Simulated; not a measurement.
# BiAsSe: from a guess to a relaxed structure, part 2 of 4

The task: take a trial cell of BiAsSe to zero force and stress.

DFT PBE, scalar-relativistic, plane waves, PAW. Earlier steps stand in the parts before.

## 4. Another rough relaxation

The end of the coarse run is made exact in the group found at a tolerance of 0.06 Å and reduced to its primitive cell.

input.yaml

```yaml
crystal:
  lattice:
    - [3.6265800055, 0.0, 0.0]
    - [-1.8132900027, 3.1407104136, 0.0]
    - [0.0, 0.0, 6.9373171187]
  atoms:
    - { symbol: Bi, position: [0.3333333333, 0.6666666667, 0.0299131272] }
    - { symbol: As, position: [0.0, 0.0, 0.3707477152] }
    - { symbol: Se, position: [0.6666666667, 0.3333333333, 0.5993391576] }
basis:
  ecutwfc: 420
kpoints:
  mp_grid: { grid: [6, 6, 4] }
hamiltonian:
  xc: pbe
scf:
  occupations: { method: gaussian, width: 0.1 }
  lower_state_search: "off"
output:
  forces: true
  stress: true
  eigenvalues: true
relax:
  adjacent_minimum: "off"
  f_tol: 0.04
  max_steps: 70
  cell: { stress_tol: 0.4 }
```

Run with:

```console
$ dft run input.yaml --threads 1 --pin off --max-ram 2560MiB --backend cpu --events-out ev --progress --plain --runs-dir out
```

Log:

```text
Warning: RAYON_NUM_THREADS=1 ignored (pool sized by the plan → 1); use --threads N
Engine: dft, x86_64-unknown-linux-gnu
Pseudopotentials: kind: paw
Pseudopotential: Bi, paw, valence charge 15, recommended cutoff 420 eV (normal), Bi.paw
Pseudopotential: As, paw, valence charge 15, recommended cutoff 420 eV (normal), As.paw
Pseudopotential: Se, paw, valence charge 16, recommended cutoff 420 eV (normal), Se.paw
Functional definition: PBE
  parameter kappa = 0.804
  parameter beta = 0.06672455060314922
  exchange = pbe_x(kappa = kappa, mu = beta*pi^2/3)
  correlation = pbe_c(beta = beta)
Crystal: 3 atoms, lattice volume = 79.016 Å³
Basis set: ecut = 420 eV, 1523 PW (Γ), exchange–correlation on 50×50×96 points (8 copies of the dense FFT grid, shifted against one another)
Bands: 28, of which v1, the nominal top of the filled ones, is band 23 counted from 1 (22 counted from 0)
Symmetry: 6 space group operations
Space group: P3m1 (ITA 156), of the structure as read, at distance tolerance 4.3e-5 Å
k-points: 24 of 144 (time reversal used)
Non-local potential: Bi, projectors of the file, l = 0: 2, l = 1: 2, l = 2: 2, l = 3: 2
Non-local potential: As, projectors of the file, l = 0: 2, l = 1: 2, l = 2: 3, l = 3: 1
Non-local potential: Se, projectors of the file, l = 0: 2, l = 1: 2, l = 2: 3, l = 3: 1
PAW form: soft (Blöchl's): semilocal exchange-correlation on the pseudo side does not see the compensation charge
PAW one-centre angular grid: Bi, 590 points (default); XC on 64 Gauss nodes
PAW one-centre angular grid: As, 590 points (default); XC on 64 Gauss nodes
PAW one-centre angular grid: Se, 590 points (default); XC on 64 Gauss nodes
Initial density: superposition of atomic densities (neutral atoms: chi_scale 0, normalization atom), corrected by the library's trained network
Initial wavefunctions: pseudopotential atomic-orbital guess
Functional: x = pbe(κ = 0.804, μ = 0.2195149727645171), c = pbe(β = 0.06672455060314922)
SCF iter   1: F=—  HF=-22721.462196 eV  |F-HF|=—  |Δ(HF+E_count)|=         —  Δρ=2.00e-3  dr2=7.45e-3  ethr=1.77e-3  ⟨swp⟩=6.1  Hψ=2853  notcnv=0
preconditioner: auto → Kerker (q_TF=auto, 2.493 Å⁻¹)  [metal: Δε(μ)=0.039 eV  Ē_g=9.079 eV  σ=0.100 eV  W_gap=0.22  n_scr=22 (ndim 8)  ℏωp=16.7 eV  f_vac=0.005  D(μ)=2.15/eV (n_scr^D=22)]
SCF iter   2: F=—  HF=-22721.460857 eV  |F-HF|=—  |Δ(HF+E_count)|=   1.34e-3  Δρ=1.23e-3  dr2=2.89e-3  ethr=1.62e-5  ⟨swp⟩=1.7  Hψ=1031  notcnv=0
SCF iter   3: F=—  HF=-22721.460779 eV  |F-HF|=—  |Δ(HF+E_count)|=   7.78e-5  Δρ=3.90e-4  dr2=2.15e-4  ethr=6.27e-6  ⟨swp⟩=2.0  Hψ=1084  notcnv=0
SCF iter   4: F=—  HF=-22721.460649 eV  |F-HF|=—  |Δ(HF+E_count)|=   1.30e-4  Δρ=2.26e-4  dr2=6.97e-5  ethr=4.68e-7  ⟨swp⟩=2.0  Hψ=1192  notcnv=0
SCF iter   5: F=—  HF=-22721.460637 eV  |F-HF|=—  |Δ(HF+E_count)|=   1.25e-5  Δρ=7.75e-5  dr2=1.62e-5  ethr=1.52e-7  ⟨swp⟩=2.0  Hψ=892  notcnv=0
SCF iter   6: F=—  HF=-22721.460637 eV  |F-HF|=—  |Δ(HF+E_count)|=   3.12e-7  Δρ=3.93e-5  dr2=2.81e-6  ethr=3.52e-8  ⟨swp⟩=2.5  Hψ=899  notcnv=0
SCF iter   7: F=—  HF=-22721.460637 eV  |F-HF|=—  |Δ(HF+E_count)|=   3.47e-7  Δρ=1.76e-5  dr2=7.40e-7  ethr=6.12e-9  ⟨swp⟩=2.0  Hψ=1205  notcnv=0
SCF iter   8: F=-22721.460637 eV  HF=-22721.460637 eV  |F-HF|=1.53e-8  |Δ(HF+E_count)|=   2.44e-7  Δρ=7.04e-6  dr2=7.78e-8  ethr=2.17e-10  ⟨swp⟩=5.8  Hψ=3402  notcnv=0
SCF 1 converged in 8 iterations: F = -22721.460637 eV  dr2 = 7.78e-8
relax step   1: F+E_penalty+E_count = -22721.46063667 eV  Δ(F+E_penalty+E_count) = +0.000e0 eV  max|allowed force component| = 1.131e-1 eV/Å  Δτ_max = 0.0000 Å  P = -0.282 GPa  Ω = 79.016 Å³  (8 SCF iters, dr2 threshold 1.00e-7 eV, accepted)
Crystal: 3 atoms, lattice volume = 78.889 Å³
Basis set: ecut = 420 eV, 1499 PW (Γ), exchange–correlation on 50×50×96 points (8 copies of the dense FFT grid, shifted against one another)
Initial density: handed on by an earlier stage of this run
Initial wavefunctions: those handed on with the density
iter 1 solved again at ethr=4.55e-6 eV; its pass at ethr=3.10e-3 eV (dr2=2.09e-3 eV) is discarded
SCF iter   1: F=—  HF=-22721.462528 eV  |F-HF|=—  |Δ(HF+E_count)|=         —  Δρ=1.03e-3  dr2=2.11e-3  ethr=4.55e-6  ⟨swp⟩=2.0  Hψ=3321  notcnv=0
preconditioner: auto → Kerker (q_TF=auto, 2.494 Å⁻¹)  [metal: Δε(μ)=0.030 eV  Ē_g=9.122 eV  σ=0.100 eV  W_gap=0.17  n_scr=22 (ndim 8)  ℏωp=16.7 eV  f_vac=0.006  D(μ)=2.22/eV (n_scr^D=22)]
SCF iter   2: F=—  HF=-22721.462244 eV  |F-HF|=—  |Δ(HF+E_count)|=   2.84e-4  Δρ=5.60e-4  dr2=7.66e-4  ethr=4.55e-6  ⟨swp⟩=1.0  Hψ=672  notcnv=0
SCF iter   3: F=—  HF=-22721.462097 eV  |F-HF|=—  |Δ(HF+E_count)|=   1.47e-4  Δρ=1.34e-4  dr2=5.62e-5  ethr=1.67e-6  ⟨swp⟩=2.1  Hψ=826  notcnv=0
SCF iter   4: F=—  HF=-22721.462098 eV  |F-HF|=—  |Δ(HF+E_count)|=   1.82e-6  Δρ=8.63e-5  dr2=1.07e-5  ethr=1.22e-7  ⟨swp⟩=2.0  Hψ=1198  notcnv=0
SCF iter   5: F=—  HF=-22721.462096 eV  |F-HF|=—  |Δ(HF+E_count)|=   2.98e-6  Δρ=2.86e-5  dr2=1.15e-6  ethr=2.32e-8  ⟨swp⟩=2.0  Hψ=1218  notcnv=0
SCF iter   6: F=-22721.462096 eV  HF=-22721.462096 eV  |F-HF|=2.92e-8  |Δ(HF+E_count)|=   4.53e-7  Δρ=9.57e-6  dr2=1.21e-7  ethr=6.52e-10  ⟨swp⟩=6.5  Hψ=3089  notcnv=0
SCF 2 converged in 6 iterations: F = -22721.462096 eV  dr2 = 1.21e-7
relax step   2: F+E_penalty+E_count = -22721.46209594 eV  Δ(F+E_penalty+E_count) = -1.459e-3 eV  max|allowed force component| = 7.412e-2 eV/Å  Δτ_max = 0.0182 Å  P = +0.179 GPa  Ω = 78.889 Å³  energy of the carried Pulay correction = +1.801e-5 eV  (6 SCF iters, dr2 threshold 3.00e-7 eV, accepted)
Crystal: 3 atoms, lattice volume = 79.067 Å³
iter 1 solved again at ethr=3.65e-7 eV; its pass at ethr=3.10e-3 eV (dr2=1.68e-4 eV) is discarded
SCF iter   1: F=—  HF=-22721.462870 eV  |F-HF|=—  |Δ(HF+E_count)|=         —  Δρ=2.51e-4  dr2=1.47e-4  ethr=3.65e-7  ⟨swp⟩=3.0  Hψ=3530  notcnv=0
preconditioner: auto → Kerker (q_TF=auto, 2.493 Å⁻¹)  [metal: Δε(μ)=0.028 eV  Ē_g=9.114 eV  σ=0.100 eV  W_gap=0.16  n_scr=22 (ndim 8)  ℏωp=16.7 eV  f_vac=0.007  D(μ)=2.25/eV (n_scr^D=22)]
SCF iter   2: F=—  HF=-22721.462861 eV  |F-HF|=—  |Δ(HF+E_count)|=   8.66e-6  Δρ=1.45e-4  dr2=6.31e-5  ethr=3.20e-7  ⟨swp⟩=1.0  Hψ=672  notcnv=0
SCF iter   3: F=—  HF=-22721.462851 eV  |F-HF|=—  |Δ(HF+E_count)|=   1.01e-5  Δρ=4.17e-5  dr2=6.28e-6  ethr=1.37e-7  ⟨swp⟩=2.0  Hψ=1132  notcnv=0
SCF iter   4: F=—  HF=-22721.462849 eV  |F-HF|=—  |Δ(HF+E_count)|=   1.51e-6  Δρ=2.57e-5  dr2=1.21e-6  ethr=1.37e-8  ⟨swp⟩=2.0  Hψ=1206  notcnv=0
SCF iter   5: F=-22721.462849 eV  HF=-22721.462849 eV  |F-HF|=2.65e-8  |Δ(HF+E_count)|=   9.55e-8  Δρ=1.02e-5  dr2=9.10e-8  ethr=6.52e-10  ⟨swp⟩=5.8  Hψ=2994  notcnv=0
SCF 3 converged in 5 iterations: F = -22721.462849 eV  dr2 = 9.10e-8
relax step   3: F+E_penalty+E_count = -22721.46284923 eV  Δ(F+E_penalty+E_count) = -7.533e-4 eV  max|allowed force component| = 1.908e-2 eV/Å  Δτ_max = 0.0059 Å  P = +0.050 GPa  Ω = 79.067 Å³  energy of the carried Pulay correction = -7.134e-6 eV  (5 SCF iters, dr2 threshold 3.00e-7 eV, accepted)
Initial wavefunctions: pseudopotential atomic-orbital guess (no wavefunctions were taken with the density)
iter 1 solved again at ethr=9.51e-8 eV; its pass at ethr=3.10e-3 eV (dr2=4.37e-5 eV) is discarded
SCF iter   1: F=—  HF=-22721.462858 eV  |F-HF|=—  |Δ(HF+E_count)|=         —  Δρ=1.03e-5  dr2=9.09e-8  ethr=9.51e-8  ⟨swp⟩=3.5  Hψ=4682  notcnv=0
preconditioner: auto → Kerker (q_TF=auto, 2.493 Å⁻¹)  [metal: Δε(μ)=0.027 eV  Ē_g=9.113 eV  σ=0.100 eV  W_gap=0.15  n_scr=22 (ndim 8)  ℏωp=16.7 eV  f_vac=0.007  D(μ)=2.25/eV (n_scr^D=22)]
SCF iter   2: F=—  HF=-22721.462861 eV  |F-HF|=—  |Δ(HF+E_count)|=   2.57e-6  Δρ=6.99e-6  dr2=5.56e-8  ethr=1.98e-10  ⟨swp⟩=2.4  Hψ=1238  notcnv=0
SCF iter   3: F=—  HF=-22721.462861 eV  |F-HF|=—  |Δ(HF+E_count)|=   2.31e-8  Δρ=1.88e-6  dr2=1.01e-8  ethr=1.21e-10  ⟨swp⟩=2.0  Hψ=824  notcnv=0
SCF iter   4: F=—  HF=-22721.462861 eV  |F-HF|=—  |Δ(HF+E_count)|=  5.46e-11  Δρ=9.22e-7  dr2=3.29e-9  ethr=2.19e-11  ⟨swp⟩=2.0  Hψ=1102  notcnv=0
SCF iter   5: F=-22721.462861 eV  HF=-22721.462861 eV  |F-HF|=1.49e-10  |Δ(HF+E_count)|=  5.57e-10  Δρ=4.04e-7  dr2=2.07e-10  ethr=4.17e-12  ⟨swp⟩=5.0  Hψ=2593  notcnv=0
SCF 4 converged in 5 iterations: F = -22721.462861 eV  dr2 = 2.07e-10
relax step   4: F+E_penalty+E_count = -22721.46286073 eV  Δ(F+E_penalty+E_count) = -1.151e-5 eV  max|allowed force component| = 1.900e-2 eV/Å  Δτ_max = 0.0000 Å  P = +0.050 GPa  Ω = 79.067 Å³  stress off target by 1.21e-1 GPa  SCF on the basis re-selected at this cell (its energy is not comparable with the rows above)  (5 SCF iters)
basis re-selected at this cell: Δ(F+E_penalty+E_count) = -1.151e-5 eV, ΔP = -0.000 GPa vs the last step (what re-selecting the basis moved, of the pressure what is left beyond the Pulay correction that the steps carried, after the strain that the cell walked since its last selection, with what the two solves' SCF thresholds leave and, on support functions, any second-order correction that the steps lacked; it is no measure of the basis error at this ecutwfc). This SCF's stress stands 1.21e-1 GPa from its target on what of the cell is left free (relax.cell.stress_tol is 4.00e-1 GPa) and its largest allowed force component is 1.90e-2 eV/Å (relax.f_tol is 4.00e-2 eV/Å): within both
SCF converged after 5 iterations
Free energy (F): -22721.462861 eV
Harris-Foulkes:  -22721.462861 eV  (|F-HF|=1.49e-10)
Internal energy: -22721.451592 eV  (E = F + TS)
E sigma→0 (E₀):  -22721.457226 eV
Entropy (-TS):   -0.011269 eV (-3.756 meV/atom)
Fermi energy:    9.977480 eV
--- Per-component energies (eV) ---
  E_band       = -711.913216
  E_kinetic    = 520.439429
  E_local      = -5870.230225  (includes V_loc(G=0)·N_el)
  E_nonlocal   = -705.859563
  E_hartree    = 2749.229874
  E_xc         = -333.898317
  E_vxc        = -320.455577  (∫ρ·V_xc dr)
  E_paw        = -14408.860544  (= ΣΔE_a)
  E_vpaw       = 165.734124  (= ΣTr[D̂ρ^β])
  E_aug_tail   = -0.001024  (compensation charges beyond the density's cutoff)
  E_ewald      = -4672.271222
  E_smearing   = -0.011269  (= −TS)
  E_closure    = 0.000000  (closes the sum)
  Σ components = -22721.462861   (vs F -22721.462861, Δ=0.00e0)
--- Forces (eV/Å), atoms counted from 1 ---
  atom   1  Bi     0.00000000    -0.00000000     0.01604988
  atom   2  As     0.00000000    -0.00000000    -0.01900206
  atom   3  Se     0.00000000     0.00000000     0.00295778
  max |Σ_I F_I| component: 5.61e-6 eV/Å
--- Stress (GPa, compression-positive) ---
        0.013800      -0.000000       0.000000
       -0.000000       0.013800       0.000000
        0.000000       0.000000       0.121325
  P = ⅓ Tr σ = 0.0496 GPa (0.496 kbar)
--- Band table (eV; the first three rows and the last of 24) ---
  k-point 0: bands = ["-38.2529", "-38.2465", "-38.2465", "-38.2266", "-38.2266", "-26.3819", "-26.3770", "-26.3770", "-26.3668", "-26.3668", "-12.8019", "-12.8019", "-12.7541", "-12.7080", "-12.7080", "-5.1995", "-2.0318", "0.1113", "7.9122", "8.4357", "8.4357", "8.4692", "11.3038", "11.3038", "12.9238", "14.1474", "14.1474", "16.2021"]
  k-point 1: bands = ["-38.2529", "-38.2465", "-38.2465", "-38.2266", "-38.2266", "-26.3819", "-26.3770", "-26.3770", "-26.3668", "-26.3668", "-12.8019", "-12.8019", "-12.7540", "-12.7080", "-12.7080", "-5.1640", "-2.2996", "0.5762", "6.5105", "8.4311", "8.4311", "9.8145", "11.3582", "11.3582", "12.7273", "14.0072", "14.0072", "16.4711"]
  k-point 2: bands = ["-38.2529", "-38.2465", "-38.2465", "-38.2266", "-38.2266", "-26.3819", "-26.3771", "-26.3771", "-26.3668", "-26.3668", "-12.8019", "-12.8019", "-12.7539", "-12.7080", "-12.7080", "-5.1261", "-2.5164", "1.0369", "5.7162", "8.4265", "8.4265", "10.5638", "11.4165", "11.4165", "12.4641", "13.8690", "13.8690", "16.6162"]
  k-point 23: bands = ["-38.2523", "-38.2468", "-38.2468", "-38.2260", "-38.2259", "-26.3796", "-26.3788", "-26.3783", "-26.3648", "-26.3644", "-12.7567", "-12.7515", "-12.7399", "-12.7397", "-12.6904", "-3.0237", "-0.9211", "0.2339", "4.5223", "5.2608", "5.2686", "8.6774", "9.2448", "9.6594", "11.3392", "11.5663", "11.8965", "17.5630"]
--- Relaxed structure (3 steps of the walk, 3 accepted, 1 SCFs on fresh bases) ---
  F+E_penalty+E_count = -22721.46286073 eV   max|allowed force component| = 1.900e-2 eV/Å   (the final SCF, on the basis selected at the relaxed cell)
  cell:  # Å, volume = 79.0668 Å³
    - [3.629485652975235, -2.8890599025776276e-11, -8.680889768210869e-34]
    - [-1.8147428264625975, 3.1432267781621506, 5.696554234817446e-33]
    - [-1.660575117605532e-33, 1.1624025823238721e-32, 6.9306363154491]
  atoms:
    - { symbol: Bi, position: [0.3333333333333333, 0.6666666666666666, 0.033382912732239665] }
    - { symbol: As, position: [8.612952813624071e-35, -2.9979387673003857e-34, 0.3700306740552254] }
    - { symbol: Se, position: [0.6666666666666666, 0.3333333333333333, 0.5965864132125347] }
```

It took 35 s on 1 thread of Intel Xeon at 2.70GHz, shared host; peak memory 0.4 GiB.

The steps of the relaxation:

| step | E - E(step 1) (eV/cell) | largest force component (eV/Å) | pressure (GPa) | volume (Å³) |
| --- | --- | --- | --- | --- |
| 1 | 0.0000 | 0.1131 | -0.28 | 79.02 |
| 2 | -0.0015 | 0.0741 | 0.18 | 78.89 |
| 3 | -0.0022 | 0.0191 | 0.05 | 79.07 |
| 4 | -0.0022 | 0.0190 | 0.05 | 79.07 |

Step 1 is the start. Step 4 repeats the geometry before it on a plane-wave basis chosen anew for that cell, so its energy need not be comparable with the rows above.

|  | before | after | change |
| --- | --- | --- | --- |
| a (Å) | 3.627 | 3.629 | +0.1 % |
| b (Å) | 3.627 | 3.629 | +0.1 % |
| c (Å) | 6.937 | 6.931 | -0.1 % |
| volume (Å³/atom) | 26.34 | 26.36 | +0.1 % |
| shortest distance (Å) | 2.627 | 2.618 | -0.3 % |
| space group (0.01 Å) | P3m1 | P3m1 | same |

Forces and stress were held to the start's 6 operations: a distortion of lower symmetry was not tested.

(Continued in part 3 of 4.)
